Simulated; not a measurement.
Program: an electronic-structure code.

The input (input.yaml):

```yaml
crystal:
  lattice:
    - [6.02455, 0.0, 0.0]
    - [3.012275, 5.217413, 0.0]
    - [0.0, 0.0, 19.304146]
  atoms:
    - { symbol: Cu, position: [-0.06342549, -0.05242608, 0.1374347] }
    - { symbol: Cu, position: [0.94665903, 0.34489987, 0.07118431] }
    - { symbol: Cu, position: [0.4320582, 0.34101442, 0.11539092] }
    - { symbol: Cu, position: [0.34112174, -0.06510387, 0.08258366] }
    - { symbol: O, position: [0.0, 0.0, 0.0518023] }
    - { symbol: O, position: [0.26400692, 0.27226495, 0.05055317] }
    - { symbol: Cu, position: [0.74595082, 0.68183938, 0.16785061] }
    - { symbol: Cu, position: [0.54820422, 0.11605074, 0.22971983] }
    - { symbol: Cu, position: [0.20518844, 0.05192359, 0.21339627] }
    - { symbol: Cu, position: [0.16466958, 0.53550384, 0.22141848] }
    - { symbol: O, position: [0.60905669, 0.54272455, 0.10796073] }
    - { symbol: O, position: [-0.05048853, -0.08819241, 0.23572446] }
    - { symbol: W, position: [0.7295235, 0.31535456, 0.46593192] }
    - { symbol: F, position: [0.73054993, 0.48014784, 0.38120419] }
    - { symbol: F, position: [1.07715866, 0.08890767, 0.45894797] }
    - { symbol: F, position: [0.7850162, 0.55705658, 0.50521436] }
    - { symbol: F, position: [0.37562073, 0.55988451, 0.46869412] }
    - { symbol: F, position: [0.67461575, 0.1066444, 0.41168203] }
    - { symbol: F, position: [0.68002784, 0.19010558, 0.54675074] }
basis:
  ecutwfc: 420.0
kpoints:
  mp_grid: { grid: [2, 2, 1] }
hamiltonian:
  xc: pbe
  pseudopotentials: { kind: paw, paw: { folder: soft_1 } }
scf:
  occupations: { method: fermi_dirac, width: 0.05 }
  lower_state_search: "off"
  max_iter: 73
md:
  timestep: 1.5
  n_steps: 25
  ensemble: nve
  temperature: 30000.0
  initial_velocities: maxwell_boltzmann
  seed: 240837
  constraints: [{ sites: [4] }]
```

Run as:

```bash
$ dft run input.yaml --threads 2 --pin off --max-ram 5120MiB --backend cpu --events-out ev --progress --plain --runs-dir out
```

**Question.** Is this a sound run?

**Answer.** The starting temperature is far beyond what bonds survive. The program accepted the input, but its numbers aren't properties of this system. The calculation hadn't finished when its time ran out.

```
md step     0: t =     0.00 fs  T = 30000.0 K  F+E_penalty+E_count = -70499.33499608 eV  E_kin = 69.800399 eV  conserved = -70429.53459666 eV  (29 SCF iters)
md step     1: t =     1.50 fs  T = 29962.5 K  F+E_penalty+E_count = -70499.24619269 eV  E_kin = 69.713172 eV  conserved = -70429.53302098 eV  (14 SCF iters)
md step     2: t =     3.00 fs  T = 29623.1 K  F+E_penalty+E_count = -70498.45430800 eV  E_kin = 68.923381 eV  conserved = -70429.53092674 eV  (13 SCF iters)
md step     3: t =     4.50 fs  T = 28998.1 K  F+E_penalty+E_count = -70496.99851123 eV  E_kin = 67.469382 eV  conserved = -70429.52912898 eV  (14 SCF iters)
md step     4: t =     6.00 fs  T = 28108.2 K  F+E_penalty+E_count = -70494.92504818 eV  E_kin = 65.398759 eV  conserved = -70429.52628892 eV  (16 SCF iters)
md step     5: t =     7.50 fs  T = 26984.7 K  F+E_penalty+E_count = -70492.30379198 eV  E_kin = 62.784771 eV  conserved = -70429.51902095 eV  (14 SCF iters)
md step     6: t =     9.00 fs  T = 25686.5 K  F+E_penalty+E_count = -70489.26898130 eV  E_kin = 59.764275 eV  conserved = -70429.50470658 eV  (14 SCF iters)
md step     7: t =    10.50 fs  T = 24307.8 K  F+E_penalty+E_count = -70486.04339314 eV  E_kin = 56.556560 eV  conserved = -70429.48683360 eV  (14 SCF iters)
md step     8: t =    12.00 fs  T = 22957.2 K  F+E_penalty+E_count = -70482.88775861 eV  E_kin = 53.414141 eV  conserved = -70429.47361804 eV  (12 SCF iters)
md step     9: t =    13.50 fs  T = 21715.0 K  F+E_penalty+E_count = -70479.99398814 eV  E_kin = 50.523848 eV  conserved = -70429.47014032 eV  (12 SCF iters)
md step    10: t =    15.00 fs  T = 20607.1 K  F+E_penalty+E_count = -70477.41929260 eV  E_kin = 47.946015 eV  conserved = -70429.47327726 eV  (15 SCF iters)
md step    11: t =    16.50 fs  T = 19620.4 K  F+E_penalty+E_count = -70475.12604505 eV  E_kin = 45.650376 eV  conserved = -70429.47566906 eV  (15 SCF iters)
md step    12: t =    18.00 fs  T = 18741.4 K  F+E_penalty+E_count = -70473.07856836 eV  E_kin = 43.605273 eV  conserved = -70429.47329571 eV  (12 SCF iters)
md step    13: t =    19.50 fs  T = 17979.5 K  F+E_penalty+E_count = -70471.30016780 eV  E_kin = 41.832657 eV  conserved = -70429.46751099 eV  (12 SCF iters)
md step    14: t =    21.00 fs  T = 17362.9 K  F+E_penalty+E_count = -70469.85977818 eV  E_kin = 40.397899 eV  conserved = -70429.46187936 eV  (11 SCF iters)
md step    15: t =    22.50 fs  T = 16920.3 K  F+E_penalty+E_count = -70468.82685789 eV  E_kin = 39.368132 eV  conserved = -70429.45872597 eV  (10 SCF iters)
Error: SIGTERM received: cancelled by the caller after 15 completed MD steps
```

The PBE dynamics run behind this (19 atoms in its input) was stopped at its time limit after 4 min of wall time on 2 threads of Arm Neoverse V2, with a peak memory of 1.5 GiB. The host was shared with other jobs. The program was a development build.
